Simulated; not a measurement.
# TaRu: scans of the energy surface

This session takes TaRu and sets out to measure how stiffly every Ru atom is held and strain the cell in the xy plane and along z independently.

Computed with an electronic-structure code (DFT LDA, scalar-relativistic, plane waves, PAW, unless a step's input says otherwise).

### Step 1. Starting point

Symmetry: Pm-3m, No. 221, cubic system. The conventional cell has a = 3.187 Å, b = 3.187 Å, c = 3.187 Å, α = 90.00°, β = 90.00°, γ = 90.00°. Ta (site symmetry m-3m) has 8 Ru at 2.76 Å as nearest neighbours. Around Ru (site symmetry m-3m) lie 8 Ta at 2.76 Å.

Coordinates:

```cif
data_structure
_symmetry_space_group_name_H-M 'Pm-3m'
_symmetry_Int_Tables_number 221
_cell_length_a 3.1870
_cell_length_b 3.1870
_cell_length_c 3.1870
_cell_angle_alpha 90.000
_cell_angle_beta 90.000
_cell_angle_gamma 90.000
_cell_volume 32.37
loop_
_atom_site_label
_atom_site_type_symbol
_atom_site_symmetry_multiplicity
_atom_site_Wyckoff_symbol
_atom_site_fract_x
_atom_site_fract_y
_atom_site_fract_z
_atom_site_occupancy
Ta1 Ta 1 b 0.50000 0.50000 0.50000 1
Ru1 Ru 1 a 0.00000 0.00000 0.00000 1
```

The structure comes from the Crystallography Open Database.

### Step 2. Quick check of gap, pressure and forces

Input file input.yaml:

```yaml
crystal:
  lattice:
    - [3.187, 0.0, 0.0]
    - [0.0, 3.187, 0.0]
    - [0.0, 0.0, 3.187]
  atoms:
    - { symbol: Ta, position: [0.5, 0.5, 0.5] }
    - { symbol: Ru, position: [0.0, 0.0, 0.0] }
basis:
  ecutwfc: 420
kpoints:
  mp_grid: { grid: [6, 6, 6] }
hamiltonian:
  xc: lda
scf:
  occupations: { method: gaussian, width: 0.1 }
output:
  forces: true
  stress: true
  eigenvalues: true
```

Output (excerpt; [...] marks lines left out):

```text
[...]
SCF converged after 6 iterations
Free energy (F): -15441.294647 eV
[...]
E sigma→0 (E₀):  -15441.285323 eV
Entropy (-TS):   -0.018649 eV (-9.325 meV/atom)
Fermi energy:    20.674451 eV
[...]
--- Forces (eV/Å), atoms counted from 1 ---
  atom   1  Ta     0.00000000     0.00000000     0.00000000
  atom   2  Ru    -0.00000000    -0.00000000     0.00000000
[...]
--- Stress (GPa, compression-positive) ---
      -16.166578       0.000000       0.000000
        0.000000     -16.166578       0.000000
       -0.000000       0.000000     -16.166578
  P = ⅓ Tr σ = -16.1666 GPa (-161.666 kbar)
--- Band table (eV; the first three rows and the last of 20) ---
  k-point 0: bands = ["-52.2703", "-47.8728", "-22.3011", "-22.3011", "-22.3011", "-14.2148", "-14.2148", "-14.2148", "11.9790", "14.9414", "14.9414", "18.4038", "18.4038", "18.4038", "21.7038", "21.7038", "24.7082", "24.7082", "24.7082"]
[...]
```

It took 0.88 s on 1 thread of an x86-64 CPU, shared host; peak memory 0.41 GiB.

The cell is taken as given, not relaxed at this level.

### Step 3. The undisturbed cell

input.yaml: that of step 2 with these lines changed.

```diff
@@ -11,3 +11,3 @@
 kpoints:
-  mp_grid: { grid: [6, 6, 6] }
+  mp_grid: { grid: [16, 16, 16] }
 hamiltonian:
@@ -15,3 +15,3 @@
 scf:
-  occupations: { method: gaussian, width: 0.1 }
+  occupations: { method: gaussian, width: 0.15 }
 output:
```

Output (excerpt; [...] marks lines left out):

```text
Warning: RAYON_NUM_THREADS=1 ignored (pool sized by the plan → 1); use --threads N
[...]
Pseudopotentials: kind: paw
Pseudopotential: Ta, paw, valence charge 13, recommended cutoff 420 eV (normal), Ta.paw
Pseudopotential: Ru, paw, valence charge 16, recommended cutoff 420 eV (normal), Ru.paw
Functional definition: SPW92
[...]
Crystal: 2 atoms, lattice volume = 32.370 Å³
Basis set: ecut = 420 eV, 619 PW (Γ)
Bands: 19, of which v1, the nominal top of the filled ones, is band 15 counted from 1 (14 counted from 0)
Symmetry: 48 space group operations
Space group: Pm-3m (ITA 221), of the structure as read, at distance tolerance 3.2e-5 Å
k-points: 165 of 4096
[...]
SCF iter   1: F=—  HF=-15441.308915 eV  |F-HF|=—  |Δ(HF+E_count)|=         —  Δρ=1.27e-2  dr2=8.63e-2  ethr=1.77e-3  ⟨swp⟩=5.0  Hψ=12880  notcnv=0
[...]
SCF iter   6: F=-15441.302059 eV  HF=-15441.302059 eV  |F-HF|=9.08e-10  |Δ(HF+E_count)|=   1.59e-7  Δρ=4.40e-6  dr2=1.88e-9  ethr=3.45e-10  ⟨swp⟩=5.6  Hψ=13951  notcnv=0
[...]
SCF converged after 6 iterations
Free energy (F): -15441.302059 eV
[...]
E sigma→0 (E₀):  -15441.283420 eV
Entropy (-TS):   -0.037277 eV (-18.638 meV/atom)
Fermi energy:    20.740050 eV
[...]
--- Forces (eV/Å), atoms counted from 1 ---
  atom   1  Ta     0.00000000    -0.00000000    -0.00000000
  atom   2  Ru    -0.00000000     0.00000000     0.00000000
[...]
--- Stress (GPa, compression-positive) ---
      -16.137724       0.000000       0.000000
       -0.000000     -16.137724       0.000000
        0.000000       0.000000     -16.137724
  P = ⅓ Tr σ = -16.1377 GPa (-161.377 kbar)
--- Band table (eV; the first three rows and the last of 165) ---
  k-point 0: bands = ["-52.2516", "-47.8723", "-22.2834", "-22.2834", "-22.2834", "-14.2148", "-14.2148", "-14.2148", "11.9790", "14.9472", "14.9472", "18.4121", "18.4121", "18.4121", "21.7096", "21.7096", "24.7109", "24.7109", "24.7109"]
[...]
```

Wall time 4.1 s (1 thread of an x86-64 CPU, shared host); peak memory 0.5 GiB.

Reference values: F = -15441.3021 eV; pressure -16.14 GPa; largest force 0.000 eV/Å; gap on the mesh none (metal).

### Step 4. Next: shifting one sublattice

Every Ru atom is moved by x along the Cartesian unit vector (0.707, 0.707, 0.000); the cell and all other atoms stay fixed. Forces below are components along that vector, summed over the moved atoms.

### Step 5. Point x = -0.300 Å

input.yaml: that of step 3 with these lines changed.

```diff
@@ -7,3 +7,3 @@
     - { symbol: Ta, position: [0.5, 0.5, 0.5] }
-    - { symbol: Ru, position: [0.0, 0.0, 0.0] }
+    - { symbol: Ru, position: [-0.0665616675, -0.0665616675, 0.0] }
 basis:
```

Output (excerpt; [...] marks lines left out):

```text
Warning: RAYON_NUM_THREADS=1 ignored (pool sized by the plan → 1); use --threads N
[...]
[... 4 set-up lines as earlier in the session ...]
[...]
Crystal: 2 atoms, lattice volume = 32.370 Å³
Basis set: ecut = 420 eV, 619 PW (Γ)
Bands: 19, of which v1, the nominal top of the filled ones, is band 15 counted from 1 (14 counted from 0)
Symmetry: 4 space group operations
Space group: Amm2 (ITA 38), of the structure as read, at distance tolerance 3.2e-5 Å
k-points: 657 of 4096 (time reversal used)
[...]
SCF iter   1: F=—  HF=-15441.150128 eV  |F-HF|=—  |Δ(HF+E_count)|=         —  Δρ=2.05e-2  dr2=2.41e-1  ethr=1.77e-3  ⟨swp⟩=5.0  Hψ=50906  notcnv=0
[...]
SCF converged after 7 iterations
Free energy (F): -15441.127311 eV
[...]
E sigma→0 (E₀):  -15441.110762 eV
Entropy (-TS):   -0.033097 eV (-16.549 meV/atom)
Fermi energy:    20.613127 eV
[...]
--- Forces (eV/Å), atoms counted from 1 ---
  atom   1  Ta    -1.03025754    -1.03025754     0.00000000
  atom   2  Ru     1.03024806     1.03024806     0.00000000
[...]
--- Stress (GPa, compression-positive) ---
      -10.567848       2.942010       0.000000
        2.942010     -10.567848       0.000000
        0.000000       0.000000      -8.087450
  P = ⅓ Tr σ = -9.7410 GPa (-97.410 kbar)
--- Band table (eV; the first three rows and the last of 657) ---
  k-point 0: bands = ["-52.2939", "-47.7310", "-22.3716", "-22.3645", "-22.2871", "-14.1083", "-14.1061", "-14.0978", "12.0254", "14.8036", "15.0380", "18.0672", "18.5497", "18.5591", "21.1689", "21.7304", "24.2419", "24.3326", "25.0902"]
[...]
```

It took 36 s on 1 thread of an x86-64 CPU, shared host; peak memory 0.81 GiB.

### Step 6. At x = 0.225 Å

input.yaml: that of step 5 with these lines changed.

```diff
@@ -7,3 +7,3 @@
     - { symbol: Ta, position: [0.5, 0.5, 0.5] }
-    - { symbol: Ru, position: [-0.0665616675, -0.0665616675, 0.0] }
+    - { symbol: Ru, position: [0.0499212506, 0.0499212506, 0.0] }
 basis:
```

Output (excerpt; [...] marks lines left out):

```text
Warning: RAYON_NUM_THREADS=1 ignored (pool sized by the plan → 1); use --threads N
[...]
[... 4 set-up lines as earlier in the session ...]
[...]
Crystal: 2 atoms, lattice volume = 32.370 Å³
Basis set: ecut = 420 eV, 619 PW (Γ)
Bands: 19, of which v1, the nominal top of the filled ones, is band 15 counted from 1 (14 counted from 0)
[... 2 set-up lines as earlier in the session ...]
k-points: 657 of 4096 (time reversal used)
[...]
SCF iter   1: F=—  HF=-15441.231878 eV  |F-HF|=—  |Δ(HF+E_count)|=         —  Δρ=1.80e-2  dr2=1.83e-1  ethr=1.77e-3  ⟨swp⟩=5.0  Hψ=50712  notcnv=0
[...]
SCF iter   7: F=-15441.215203 eV  HF=-15441.215203 eV  |F-HF|=8.77e-10  |Δ(HF+E_count)|=   9.54e-8  Δρ=6.55e-6  dr2=3.10e-9  ethr=3.45e-10  ⟨swp⟩=5.2  Hψ=45691  notcnv=0
[...]
SCF converged after 7 iterations
Free energy (F): -15441.215203 eV
[...]
E sigma→0 (E₀):  -15441.198147 eV
Entropy (-TS):   -0.034111 eV (-17.056 meV/atom)
Fermi energy:    20.660980 eV
[...]
--- Forces (eV/Å), atoms counted from 1 ---
  atom   1  Ta     0.64131709     0.64131709     0.00000000
  atom   2  Ru    -0.64134065    -0.64134065     0.00000000
[...]
--- Stress (GPa, compression-positive) ---
      -13.162094       1.454432       0.000000
        1.454432     -13.162094       0.000000
        0.000000       0.000000     -11.640594
  P = ⅓ Tr σ = -12.6549 GPa (-126.549 kbar)
--- Band table (eV; the first three rows and the last of 657) ---
  k-point 0: bands = ["-52.2808", "-47.7835", "-22.3395", "-22.3358", "-22.2868", "-14.1481", "-14.1456", "-14.1383", "12.0052", "14.8661", "14.9978", "18.2114", "18.4958", "18.4966", "21.3917", "21.7138", "24.4428", "24.4815", "24.9287"]
[...]
```

Wall time 26 s (1 thread of an x86-64 CPU, shared host); peak memory 0.79 GiB.

### Step 7. x = -0.150 Å

input.yaml: that of step 6 with these lines changed.

```diff
@@ -7,3 +7,3 @@
     - { symbol: Ta, position: [0.5, 0.5, 0.5] }
-    - { symbol: Ru, position: [0.0499212506, 0.0499212506, 0.0] }
+    - { symbol: Ru, position: [-0.0332808338, -0.0332808338, 0.0] }
 basis:
```

Output (excerpt; [...] marks lines left out):

```text
Warning: RAYON_NUM_THREADS=1 ignored (pool sized by the plan → 1); use --threads N
[...]
[... 4 set-up lines as earlier in the session ...]
[...]
Crystal: 2 atoms, lattice volume = 32.370 Å³
Basis set: ecut = 420 eV, 619 PW (Γ)
Bands: 19, of which v1, the nominal top of the filled ones, is band 15 counted from 1 (14 counted from 0)
[... 2 set-up lines as earlier in the session ...]
k-points: 657 of 4096 (time reversal used)
[...]
SCF iter   1: F=—  HF=-15441.278458 eV  |F-HF|=—  |Δ(HF+E_count)|=         —  Δρ=1.54e-2  dr2=1.31e-1  ethr=1.77e-3  ⟨swp⟩=5.0  Hψ=50775  notcnv=0
[...]
SCF converged after 7 iterations
Free energy (F): -15441.267158 eV
[...]
E sigma→0 (E₀):  -15441.249160 eV
Entropy (-TS):   -0.035998 eV (-17.999 meV/atom)
Fermi energy:    20.702756 eV
[...]
--- Forces (eV/Å), atoms counted from 1 ---
  atom   1  Ta    -0.35663417    -0.35663417     0.00000000
  atom   2  Ru     0.35664395     0.35664395     0.00000000
[...]
--- Stress (GPa, compression-positive) ---
      -14.875075       0.551520       0.000000
        0.551520     -14.875075       0.000000
        0.000000       0.000000     -14.108844
  P = ⅓ Tr σ = -14.6197 GPa (-146.197 kbar)
--- Band table (eV; the first three rows and the last of 657) ---
  k-point 0: bands = ["-52.2665", "-47.8297", "-22.3104", "-22.3098", "-22.2849", "-14.1834", "-14.1815", "-14.1763", "11.9907", "14.9110", "14.9696", "18.3207", "18.4494", "18.4521", "21.5632", "21.7091", "24.5905", "24.6028", "24.8095"]
[...]
```

Run time: 35 s. Hardware: 1 thread of an x86-64 CPU, shared host; peak memory 0.8 GiB.

### Step 8. Results of the scan

All points in order; energies are free energies above the reference cell:

```
 x (Å)  ΔE (meV/cell)  force on the moved atoms (eV/Å)  pressure (GPa)
-0.300          174.7                            1.457            -9.7
-0.150           34.9                            0.504           -14.6
 0.000            0.0                            0.000           -16.1
 0.225           86.9                           -0.907           -12.7
```

### Step 9. The scan: a two-dimensional strain map

The cell is strained by p along both x and y and by q along z, with fractional coordinates fixed.

### Step 10. Point p = -0.080, q = -0.080

Input file input.yaml:

```yaml
crystal:
  lattice:
    - [2.93204, 0.0, 0.0]
    - [0.0, 2.93204, 0.0]
    - [0.0, 0.0, 2.93204]
  atoms:
    - { symbol: Ta, position: [0.5, 0.5, 0.5] }
    - { symbol: Ru, position: [0.0, 0.0, 0.0] }
basis:
  ecutwfc: 420
kpoints:
  mp_grid: { grid: [16, 16, 16] }
hamiltonian:
  xc: lda
scf:
  occupations: { method: gaussian, width: 0.15 }
output:
  forces: true
  stress: true
  eigenvalues: true
```

Output (excerpt; [...] marks lines left out):

```text
Warning: RAYON_NUM_THREADS=1 ignored (pool sized by the plan → 1); use --threads N
[...]
[... 4 set-up lines as earlier in the session ...]
[...]
Crystal: 2 atoms, lattice volume = 25.206 Å³
Basis set: ecut = 420 eV, 485 PW (Γ)
Bands: 19, of which v1, the nominal top of the filled ones, is band 15 counted from 1 (14 counted from 0)
[... 1 set-up line as earlier in the session ...]
Space group: Pm-3m (ITA 221), of the structure as read, at distance tolerance 2.9e-5 Å
k-points: 165 of 4096
[...]
SCF iter   1: F=—  HF=-15440.362333 eV  |F-HF|=—  |Δ(HF+E_count)|=         —  Δρ=1.74e-2  dr2=9.82e-2  ethr=1.77e-3  ⟨swp⟩=5.0  Hψ=14024  notcnv=0
[...]
SCF iter   6: F=-15440.347763 eV  HF=-15440.347763 eV  |F-HF|=4.39e-9  |Δ(HF+E_count)|=   4.82e-8  Δρ=4.54e-6  dr2=5.39e-9  ethr=3.45e-10  ⟨swp⟩=5.5  Hψ=13198  notcnv=0
[...]
SCF converged after 6 iterations
Free energy (F): -15440.347763 eV
[...]
E sigma→0 (E₀):  -15440.334999 eV
Entropy (-TS):   -0.025528 eV (-12.764 meV/atom)
Fermi energy:    27.652242 eV
[...]
--- Forces (eV/Å), atoms counted from 1 ---
  atom   1  Ta     0.00000000    -0.00000000     0.00000000
  atom   2  Ru    -0.00000000     0.00000000     0.00000000
[...]
--- Stress (GPa, compression-positive) ---
       77.992391       0.000000       0.000000
        0.000000      77.992391       0.000000
        0.000000       0.000000      77.992391
  P = ⅓ Tr σ = 77.9924 GPa (779.924 kbar)
--- Band table (eV; the first three rows and the last of 165) ---
  k-point 0: bands = ["-45.9147", "-40.5174", "-16.0033", "-16.0033", "-16.0033", "-6.8950", "-6.8950", "-6.8950", "17.5995", "19.4691", "19.4691", "24.3916", "24.3916", "24.3916", "28.8371", "28.8371", "33.1492", "33.1492", "33.1492"]
[...]
```

Run time: 3.3 s. Hardware: 1 thread of an x86-64 CPU, shared host; peak memory 0.48 GiB.

### Step 11. At p = -0.080, q = 0.000

input.yaml: that of step 10 with these lines changed.

```diff
@@ -4,3 +4,3 @@
     - [0.0, 2.93204, 0.0]
-    - [0.0, 0.0, 2.93204]
+    - [0.0, 0.0, 3.187]
   atoms:
```

Output (excerpt; [...] marks lines left out):

```text
[...]
SCF converged after 6 iterations
Free energy (F): -15441.161873 eV
[...]
E sigma→0 (E₀):  -15441.152559 eV
Entropy (-TS):   -0.018628 eV (-9.314 meV/atom)
Fermi energy:    24.978884 eV
[...]
--- Forces (eV/Å), atoms counted from 1 ---
  atom   1  Ta     0.00000000    -0.00000000    -0.00000000
  atom   2  Ru    -0.00000000     0.00000000     0.00000000
[...]
--- Stress (GPa, compression-positive) ---
       34.997650      -0.000000       0.000000
       -0.000000      34.997650      -0.000000
        0.000000      -0.000000      38.935615
  P = ⅓ Tr σ = 36.3103 GPa (363.103 kbar)
--- Band table (eV; the first three rows and the last of 405) ---
  k-point 0: bands = ["-48.1509", "-43.1511", "-18.2717", "-18.1808", "-18.1808", "-9.6183", "-9.4561", "-9.4561", "15.5238", "17.7782", "17.9936", "22.0443", "22.0443", "22.9059", "25.5161", "26.8772", "30.0520", "30.1980", "30.1980"]
[...]
```

It took 8.2 s on 1 thread of an x86-64 CPU, shared host; peak memory 0.59 GiB.

### Step 12. Point p = -0.080, q = 0.080

input.yaml: that of step 11 with these lines changed.

```diff
@@ -4,3 +4,3 @@
     - [0.0, 2.93204, 0.0]
-    - [0.0, 0.0, 3.187]
+    - [0.0, 0.0, 3.44196]
   atoms:
```

Output (excerpt; [...] marks lines left out):

```text
Warning: RAYON_NUM_THREADS=1 ignored (pool sized by the plan → 1); use --threads N
[...]
[... 4 set-up lines as earlier in the session ...]
[...]
Crystal: 2 atoms, lattice volume = 29.590 Å³
Basis set: ecut = 420 eV, 575 PW (Γ)
Bands: 19, of which v1, the nominal top of the filled ones, is band 15 counted from 1 (14 counted from 0)
Symmetry: 16 space group operations
Space group: P4/mmm (ITA 123), of the structure as read, at distance tolerance 3.1e-5 Å
k-points: 405 of 4096
[...]
SCF iter   1: F=—  HF=-15441.434333 eV  |F-HF|=—  |Δ(HF+E_count)|=         —  Δρ=8.81e-3  dr2=1.83e-2  ethr=1.77e-3  ⟨swp⟩=5.0  Hψ=32842  notcnv=0
[...]
SCF iter   6: F=-15441.432198 eV  HF=-15441.432198 eV  |F-HF|=2.16e-9  |Δ(HF+E_count)|=   4.09e-8  Δρ=5.15e-6  dr2=3.75e-9  ethr=3.45e-10  ⟨swp⟩=5.1  Hψ=30391  notcnv=0
[...]
SCF converged after 6 iterations
Free energy (F): -15441.432198 eV
[...]
E sigma→0 (E₀):  -15441.420238 eV
Entropy (-TS):   -0.023920 eV (-11.960 meV/atom)
Fermi energy:    22.539546 eV
[...]
--- Forces (eV/Å), atoms counted from 1 ---
  atom   1  Ta     0.00000000    -0.00000000    -0.00000000
  atom   2  Ru    -0.00000000     0.00000000     0.00000000
[...]
--- Stress (GPa, compression-positive) ---
       10.706042      -0.000000       0.000000
       -0.000000      10.706042      -0.000000
        0.000000      -0.000000       2.181877
  P = ⅓ Tr σ = 7.8647 GPa (78.647 kbar)
--- Band table (eV; the first three rows and the last of 405) ---
  k-point 0: bands = ["-50.0796", "-45.4471", "-20.2185", "-20.0502", "-20.0502", "-11.9269", "-11.6905", "-11.6905", "13.7883", "16.3300", "16.7190", "20.1847", "20.1847", "21.5678", "22.7166", "24.7727", "27.4922", "27.6635", "27.6635"]
[...]
```

It took 8.5 s on 1 thread of an x86-64 CPU, shared host; peak memory 0.6 GiB.

### Step 13. Point p = 0.000, q = -0.080

input.yaml: that of step 12 with these lines changed.

```diff
@@ -2,5 +2,5 @@
   lattice:
-    - [2.93204, 0.0, 0.0]
-    - [0.0, 2.93204, 0.0]
-    - [0.0, 0.0, 3.44196]
+    - [3.187, 0.0, 0.0]
+    - [0.0, 3.187, 0.0]
+    - [0.0, 0.0, 2.93204]
   atoms:
```

Output (excerpt; [...] marks lines left out):

```text
[...]
SCF converged after 6 iterations
Free energy (F): -15441.408571 eV
[...]
E sigma→0 (E₀):  -15441.395494 eV
Entropy (-TS):   -0.026154 eV (-13.077 meV/atom)
Fermi energy:    22.695599 eV
[...]
--- Forces (eV/Å), atoms counted from 1 ---
  atom   1  Ta     0.00000000     0.00000000     0.00000000
  atom   2  Ru    -0.00000000     0.00000000     0.00000000
[...]
--- Stress (GPa, compression-positive) ---
        4.009416       0.000000       0.000000
        0.000000       4.009416       0.000000
        0.000000       0.000000       8.986304
  P = ⅓ Tr σ = 5.6684 GPa (56.684 kbar)
--- Band table (eV; the first three rows and the last of 405) ---
  k-point 0: bands = ["-50.2578", "-45.5788", "-20.3475", "-20.3475", "-20.2068", "-11.9907", "-11.9907", "-11.8044", "13.6592", "16.2692", "16.4834", "19.7269", "20.6407", "20.6407", "23.1827", "24.5072", "27.3206", "27.3206", "27.4190"]
[...]
```

Run time: 8.7 s. Hardware: 1 thread of an x86-64 CPU, shared host; peak memory 0.6 GiB.

### Step 14. p = 0.000, q = 0.080

input.yaml: that of step 13 with these lines changed.

```diff
@@ -4,3 +4,3 @@
     - [0.0, 3.187, 0.0]
-    - [0.0, 0.0, 2.93204]
+    - [0.0, 0.0, 3.44196]
   atoms:
```

Output (excerpt; [...] marks lines left out):

```text
[...]
SCF converged after 6 iterations
Free energy (F): -15440.970007 eV
[...]
E sigma→0 (E₀):  -15440.955940 eV
Entropy (-TS):   -0.028134 eV (-14.067 meV/atom)
Fermi energy:    18.779447 eV
[...]
--- Forces (eV/Å), atoms counted from 1 ---
  atom   1  Ta     0.00000000    -0.00000000     0.00000000
  atom   2  Ru     0.00000000     0.00000000     0.00000000
[...]
--- Stress (GPa, compression-positive) ---
      -31.590859       0.000000       0.000000
        0.000000     -31.590859       0.000000
        0.000000       0.000000     -26.724473
  P = ⅓ Tr σ = -29.9687 GPa (-299.687 kbar)
--- Band table (eV; the first three rows and the last of 405) ---
  k-point 0: bands = ["-53.9677", "-49.8869", "-23.9846", "-23.9846", "-23.9712", "-16.2536", "-16.1775", "-16.1775", "10.5738", "13.6505", "13.7660", "16.6572", "16.6572", "17.2065", "19.2754", "20.1669", "22.4287", "22.5123", "22.5123"]
[...]
```

It took 9.8 s on 1 thread of an x86-64 CPU, shared host; peak memory 0.62 GiB.

### Step 15. At p = 0.080, q = -0.080

input.yaml: that of step 14 with these lines changed.

```diff
@@ -2,5 +2,5 @@
   lattice:
-    - [3.187, 0.0, 0.0]
-    - [0.0, 3.187, 0.0]
-    - [0.0, 0.0, 3.44196]
+    - [3.44196, 0.0, 0.0]
+    - [0.0, 3.44196, 0.0]
+    - [0.0, 0.0, 2.93204]
   atoms:
```

Output (excerpt; [...] marks lines left out):

```text
Warning: RAYON_NUM_THREADS=1 ignored (pool sized by the plan → 1); use --threads N
[...]
[... 4 set-up lines as earlier in the session ...]
[...]
Crystal: 2 atoms, lattice volume = 34.736 Å³
Basis set: ecut = 420 eV, 685 PW (Γ)
Bands: 19, of which v1, the nominal top of the filled ones, is band 15 counted from 1 (14 counted from 0)
[... 1 set-up line as earlier in the session ...]
Space group: P4/mmm (ITA 123), of the structure as read, at distance tolerance 3.3e-5 Å
k-points: 405 of 4096
[...]
SCF iter   1: F=—  HF=-15440.881690 eV  |F-HF|=—  |Δ(HF+E_count)|=         —  Δρ=1.35e-2  dr2=9.77e-2  ethr=1.77e-3  ⟨swp⟩=4.9  Hψ=31580  notcnv=0
[...]
SCF iter   6: F=-15440.873545 eV  HF=-15440.873545 eV  |F-HF|=7.13e-9  |Δ(HF+E_count)|=   5.38e-8  Δρ=6.55e-6  dr2=1.27e-8  ethr=3.45e-10  ⟨swp⟩=5.5  Hψ=33944  notcnv=0
[...]
SCF converged after 6 iterations
Free energy (F): -15440.873545 eV
[...]
E sigma→0 (E₀):  -15440.859162 eV
Entropy (-TS):   -0.028766 eV (-14.383 meV/atom)
Fermi energy:    18.652806 eV
[...]
--- Forces (eV/Å), atoms counted from 1 ---
  atom   1  Ta     0.00000000     0.00000000     0.00000000
  atom   2  Ru    -0.00000000     0.00000000     0.00000000
[...]
--- Stress (GPa, compression-positive) ---
      -33.008560       0.000000       0.000000
        0.000000     -33.008560       0.000000
        0.000000       0.000000     -16.883683
  P = ⅓ Tr σ = -27.6336 GPa (-276.336 kbar)
--- Band table (eV; the first three rows and the last of 405) ---
  k-point 0: bands = ["-53.7604", "-49.7028", "-23.8455", "-23.8455", "-23.6010", "-16.1066", "-16.1066", "-15.7898", "10.6869", "13.6738", "13.9762", "16.1167", "17.6336", "17.6336", "18.6963", "20.7167", "22.7688", "22.7688", "22.7959"]
[...]
```

Wall time 9.7 s (1 thread of an x86-64 CPU, shared host); peak memory 0.62 GiB.

[end of part 1 of 2]
